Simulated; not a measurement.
**C3H9F2NSeZr: a spread of methods and bases**

How do the results and run time of C3H9F2NSeZr respond when the settings are drawn wide?

Program: an electronic-structure code, Gaussian basis. Level of theory: the settings change from run to run. These are calculated values, not measurements.

**1. The molecule**

An earlier PBE0-D4 in a triple-zeta def2 set relaxation fixed the geometry. Zr takes a core potential in def2 sets; no spin-orbit term is included.

SMILES `C[Se][Zr]([F])([F])[N](C)C`, 17 atoms, charge 0, spin multiplicity 1.

Atoms are counted from 1 here; the program's logs count them from 0.

Bond lengths: C1–Se2 1.966 Å, C1–H9 1.089 Å, C1–H10 1.087 Å, C1–H11 1.088 Å, Se2–Zr3 2.591 Å, Zr3–F4 1.910 Å, Zr3–F5 1.912 Å, Zr3–N6 1.998 Å, N6–C7 1.444 Å, N6–C8 1.446 Å, C7–H12 1.098 Å, C7–H13 1.093 Å, C7–H14 1.098 Å, C8–H15 1.094 Å, C8–H16 1.098 Å, C8–H17 1.098 Å. Angles: Se2–C1–H9 106.7°, Se2–C1–H10 110.1°, Se2–C1–H11 110.4°, H9–C1–H10 109.8°, H9–C1–H11 109.3°, H10–C1–H11 110.5°, C1–Se2–Zr3 101.4°, Se2–Zr3–F4 108.2°, Se2–Zr3–F5 110.5°, Se2–Zr3–N6 103.6°, F4–Zr3–F5 115.5°, F4–Zr3–N6 110.9°, F5–Zr3–N6 107.4°, Zr3–N6–C7 124.5°, Zr3–N6–C8 121.9°, C7–N6–C8 113.6°, N6–C7–H12 111.3°, N6–C7–H13 110.9° and more.

**2. BLYP/def2-SVP**

Set apart from the defaults: relativity set to none, high accuracy.

File in.yaml:

```yaml
crystal:
  periodic: [false, false, false]
  atoms:
    - {symbol: C, position_ang: [0.356326, 2.145634, -1.430360]}
    - {symbol: Se, position_ang: [-0.669725, 2.756096, 0.130993]}
    - {symbol: Zr, position_ang: [-0.475524, 0.705455, 1.702658]}
    - {symbol: F, position_ang: [-2.152452, 0.468793, 2.586587]}
    - {symbol: F, position_ang: [1.042189, 0.884872, 2.851636]}
    - {symbol: N, position_ang: [-0.105384, -0.811006, 0.455345]}
    - {symbol: C, position_ang: [1.215716, -1.268499, 0.092344]}
    - {symbol: C, position_ang: [-1.170092, -1.560770, -0.172366]}
    - {symbol: H, position_ang: [0.303530, 2.941673, -2.170983]}
    - {symbol: H, position_ang: [-0.084051, 1.237293, -1.833957]}
    - {symbol: H, position_ang: [1.395953, 1.975855, -1.158630]}
    - {symbol: H, position_ang: [1.361216, -2.322243, 0.363604]}
    - {symbol: H, position_ang: [1.984836, -0.684706, 0.605501]}
    - {symbol: H, position_ang: [1.385735, -1.174249, -0.988235]}
    - {symbol: H, position_ang: [-2.149700, -1.184046, 0.137013]}
    - {symbol: H, position_ang: [-1.122409, -2.624271, 0.095202]}
    - {symbol: H, position_ang: [-1.116154, -1.485878, -1.266343]}
basis:
  gaussian: {orbitals: def2-SVP}
hamiltonian: {xc: {name: BLYP}, pseudopotentials: {relativity: none}}
accuracy: high
```

Command:

```bash
$ dft run in.yaml --threads 4 --pin off --events-out ev --progress --plain --max-ram 46080MiB --backend cpu
```

Standard output:

```text
Functional definition: BLYP
  name "BLYP"
  cite "Becke, Phys. Rev. A 38, 3098 (1988) doi:10.1103/PhysRevA.38.3098"
  cite "Lee, Yang & Parr, Phys. Rev. B 37, 785 (1988) doi:10.1103/PhysRevB.37.785"
  parameter beta = 0.0042
  parameter a = 0.04918
  parameter b = 0.132
  parameter c = 0.2533
  parameter d = 0.349
  exchange = b88_x(beta = beta)
  correlation = lyp_c(a = a, b = b, c = c, d = d)
4533 factors; integrals over basis functions are off by at most 2.1e-8 eV
mean field evaluation 1: about -76777.9207 eV, gradient 9.9e1 eV
mean field evaluation 2: about -76613.8287 eV, gradient 2.8e2 eV
mean field evaluation 4: about -76796.3819 eV, gradient 3.7e1 eV
mean field evaluation 8: about -76799.7665 eV, gradient 6.7e-1 eV
mean field evaluation 16: about -76799.7662 eV, gradient 1.5e-3 eV
mean field -76799.76615252 eV, -2822.3393493540 hartree, gradient 6.4e-8 eV, S^2 0.000000; 0 other end points of the search recorded, 0 dependent functions left out
reference -76799.76622681 eV, -2822.3393520839 hartree; 49, 49 occupied and 143, 143 virtual orbitals, 4533 factors
Total energy: -76799.76622681 eV, -2822.3393520839 hartree
```

Wall time 12 s (4 threads of AMD EPYC 7R13, shared host); peak memory 1.2 GiB.

**3. RPBE/def2-TZVPP**

Set apart from the defaults: D4 dispersion.

in.yaml, as its differences from that of step 2:

```diff
@@ -21,4 +21,4 @@
 basis:
-  gaussian: {orbitals: def2-SVP}
-hamiltonian: {xc: {name: BLYP}, pseudopotentials: {relativity: none}}
-accuracy: high
+  gaussian: {orbitals: def2-TZVPP}
+hamiltonian: {xc: {name: RPBE}, dispersion: d4}
+output: {forces: true}
```

Command:

```bash
$ dft run in.yaml --threads 4 --pin off --events-out ev --progress --plain --max-ram 46080MiB --backend cuda --devices 0, --max-vram 37GiB
```

Standard output, shortened:

```text
Functional definition: RPBE
  name "RPBE"
  cite "Hammer, Hansen & Nørskov, Phys. Rev. B 59, 7413 (1999) doi:10.1103/PhysRevB.59.7413"
  cite "Perdew, Burke & Ernzerhof, Phys. Rev. Lett. 77, 3865 (1996) doi:10.1103/PhysRevLett.77.3865"
[...]
2237 factors; their error is unknown
[...]
mean field -76820.04678927 eV, -2823.0846490079 hartree, gradient 4.6e-5 eV, S^2 0.000000; 0 other end points of the search recorded, 0 dependent functions left out
[...]
reference -76820.04687077 eV, -2823.0846520029 hartree; 49, 49 occupied and 367, 367 virtual orbitals, 2237 factors
Total energy: -76821.48160951 eV, -2823.1373776790 hartree
Atom 0 at     0.356326     2.145634    -1.430360 Å, force     0.085611    -0.067255    -0.143964 eV/Å
Atom 1 at    -0.669725     2.756096     0.130993 Å, force    -0.244070     0.322188     0.193102 eV/Å
[...]
Atom 7 at    -1.170092    -1.560770    -0.172366 Å, force    -0.191599    -0.106669    -0.080357 eV/Å
Atom 8 at     0.303530     2.941673    -2.170983 Å, force    -0.002978     0.171464    -0.173794 eV/Å
Atom 9 at    -0.084051     1.237293    -1.833957 Å, force    -0.080523    -0.198457    -0.084004 eV/Å
Atom 10 at     1.395953     1.975855    -1.158630 Å, force     0.225406    -0.051761     0.056414 eV/Å
Atom 11 at     1.361216    -2.322243     0.363604 Å, force     0.044801    -0.251339     0.050708 eV/Å
Atom 12 at     1.984836    -0.684706     0.605501 Å, force     0.158083     0.124214     0.103956 eV/Å
Atom 13 at     1.385735    -1.174249    -0.988235 Å, force     0.047942     0.011214    -0.244409 eV/Å
Atom 14 at    -2.149700    -1.184046     0.137013 Å, force    -0.200671     0.078568     0.062572 eV/Å
Atom 15 at    -1.122409    -2.624271     0.095202 Å, force     0.002918    -0.256609     0.045664 eV/Å
Atom 16 at    -1.116154    -1.485878    -1.266343 Å, force     0.008960     0.005817    -0.253652 eV/Å
Dipole moment:     0.224520    -0.608896    -0.502454 e Å
```

It took 3.3 s on 1 × H100 (card shared with other runs) with 4 threads of AMD EPYC 7R13, shared host.

Largest force 0.542 eV/Å, dipole 3.94 D.

**4. BLYP/ANO-RCC-VTZP**

Options: multiplicity 3, atoms shaken by 0.08 Å, the search for lower states set to light.

File in.yaml:

```yaml
crystal:
  periodic: [false, false, false]
  atoms:
    - {symbol: C, position_ang: [0.193275, 2.166448, -1.540523]}
    - {symbol: Se, position_ang: [-0.704928, 2.669251, 0.132480]}
    - {symbol: Zr, position_ang: [-0.485727, 0.751386, 1.658939]}
    - {symbol: F, position_ang: [-2.160014, 0.430983, 2.669022]}
    - {symbol: F, position_ang: [1.174104, 0.887049, 2.918818]}
    - {symbol: N, position_ang: [0.072372, -0.993223, 0.567336]}
    - {symbol: C, position_ang: [1.349800, -1.337405, -0.007534]}
    - {symbol: C, position_ang: [-1.126137, -1.574169, -0.136217]}
    - {symbol: H, position_ang: [0.325627, 2.823146, -2.157710]}
    - {symbol: H, position_ang: [-0.065194, 1.278971, -1.804990]}
    - {symbol: H, position_ang: [1.407197, 2.041133, -1.031687]}
    - {symbol: H, position_ang: [1.522259, -2.327074, 0.406218]}
    - {symbol: H, position_ang: [1.868223, -0.651391, 0.510100]}
    - {symbol: H, position_ang: [1.314964, -1.282391, -1.064648]}
    - {symbol: H, position_ang: [-2.235753, -1.131997, 0.187847]}
    - {symbol: H, position_ang: [-1.089154, -2.632075, 0.106602]}
    - {symbol: H, position_ang: [-1.059383, -1.534758, -1.255430]}
basis:
  gaussian: {orbitals: ANO-RCC-VTZP}
magnetization: {spin_polarized: true, initial_magnetization: 2}
hamiltonian: {xc: {name: BLYP}}
scf: {lower_state_search: light}
```

The command is unchanged.

Standard output, shortened:

```text
Functional definition: BLYP
  name "BLYP"
  cite "Becke, Phys. Rev. A 38, 3098 (1988) doi:10.1103/PhysRevA.38.3098"
  cite "Lee, Yang & Parr, Phys. Rev. B 37, 785 (1988) doi:10.1103/PhysRevB.37.785"
[...]
2818 factors; their error is unknown
[...]
mean field -174234.19700760 eV, -6402.9886398488 hartree, gradient 8.4e-6 eV, S^2 2.004370; 10 other end points of the search recorded, 0 dependent functions left out
reference -174234.19756220 eV, -6402.9886602300 hartree; 64, 62 occupied and 353, 355 virtual orbitals, 2818 factors
Total energy: -174234.19756220 eV, -6402.9886602300 hartree
Relativity: scalar
```

Run time: 23 s. Hardware: 1 × H100 (card shared with other runs) with 4 threads of AMD EPYC 7R13, shared host; peak host memory 1.4 GiB.

⟨S²⟩ 2.004.

**5. B3LYP/def2-TZVPD**

Set apart from the defaults: D3(BJ) with three-body dispersion, high accuracy.

File in.yaml:

```yaml
crystal:
  periodic: [false, false, false]
  atoms:
    - {symbol: C, position_ang: [0.356326, 2.145634, -1.430360]}
    - {symbol: Se, position_ang: [-0.669725, 2.756096, 0.130993]}
    - {symbol: Zr, position_ang: [-0.475524, 0.705455, 1.702658]}
    - {symbol: F, position_ang: [-2.152452, 0.468793, 2.586587]}
    - {symbol: F, position_ang: [1.042189, 0.884872, 2.851636]}
    - {symbol: N, position_ang: [-0.105384, -0.811006, 0.455345]}
    - {symbol: C, position_ang: [1.215716, -1.268499, 0.092344]}
    - {symbol: C, position_ang: [-1.170092, -1.560770, -0.172366]}
    - {symbol: H, position_ang: [0.303530, 2.941673, -2.170983]}
    - {symbol: H, position_ang: [-0.084051, 1.237293, -1.833957]}
    - {symbol: H, position_ang: [1.395953, 1.975855, -1.158630]}
    - {symbol: H, position_ang: [1.361216, -2.322243, 0.363604]}
    - {symbol: H, position_ang: [1.984836, -0.684706, 0.605501]}
    - {symbol: H, position_ang: [1.385735, -1.174249, -0.988235]}
    - {symbol: H, position_ang: [-2.149700, -1.184046, 0.137013]}
    - {symbol: H, position_ang: [-1.122409, -2.624271, 0.095202]}
    - {symbol: H, position_ang: [-1.116154, -1.485878, -1.266343]}
basis:
  gaussian: {orbitals: def2-TZVPD}
hamiltonian: {xc: {name: B3LYP}, dispersion: d3bjatm}
accuracy: high
output: {forces: true}
```

Launched as before.

Standard output, shortened:

```text
Functional definition: B3LYP
  name "B3LYP"
  cite "Stephens, Devlin, Chabalowski & Frisch, J. Phys. Chem. 98, 11623 (1994) doi:10.1021/j100096a001"
  cite "Becke, Phys. Rev. A 38, 3098 (1988) doi:10.1103/PhysRevA.38.3098"
  cite "Lee, Yang & Parr, Phys. Rev. B 37, 785 (1988) doi:10.1103/PhysRevB.37.785"
  cite "Vosko, Wilk & Nusair, Can. J. Phys. 58, 1200 (1980) doi:10.1139/p80-159"
[...]
6697 factors; integrals over basis functions are off by at most 3.0e-8 eV
[...]
mean field -76824.57760545 eV, -2823.2511534314 hartree, gradient 2.1e-8 eV, S^2 0.000000; 0 other end points of the search recorded, 0 dependent functions left out
[...]
reference -76824.57766539 eV, -2823.2511556339 hartree; 49, 49 occupied and 357, 357 virtual orbitals, 6697 factors
Total energy: -76825.42695825 eV, -2823.2823665710 hartree
[...]
Atom 7 at    -1.170092    -1.560770    -0.172366 Å, force    -0.238662    -0.138622    -0.121465 eV/Å
Atom 8 at     0.303530     2.941673    -2.170983 Å, force     0.012468    -0.047123     0.023645 eV/Å
Atom 9 at    -0.084051     1.237293    -1.833957 Å, force     0.035588     0.040445     0.016758 eV/Å
Atom 10 at     1.395953     1.975855    -1.158630 Å, force    -0.048836    -0.005505    -0.021828 eV/Å
Atom 11 at     1.361216    -2.322243     0.363604 Å, force    -0.000323     0.027480    -0.010501 eV/Å
Atom 12 at     1.984836    -0.684706     0.605501 Å, force    -0.031859    -0.022345    -0.025233 eV/Å
Atom 13 at     1.385735    -1.174249    -0.988235 Å, force    -0.003177    -0.001243     0.032572 eV/Å
Atom 14 at    -2.149700    -1.184046     0.137013 Å, force     0.040790    -0.016437    -0.014849 eV/Å
Atom 15 at    -1.122409    -2.624271     0.095202 Å, force    -0.004524     0.027268    -0.011428 eV/Å
Atom 16 at    -1.116154    -1.485878    -1.266343 Å, force    -0.002372    -0.003922     0.029802 eV/Å
Dipole moment:     0.229339    -0.614517    -0.531323 e Å
```

Run time: 12 s. Hardware: 1 × H100 (card shared with other runs) with 4 threads of AMD EPYC 7R13, shared host; peak host memory 1.7 GiB.

Largest force 0.438 eV/Å, dipole 4.05 D.

(Continued in part 2 of 2.)
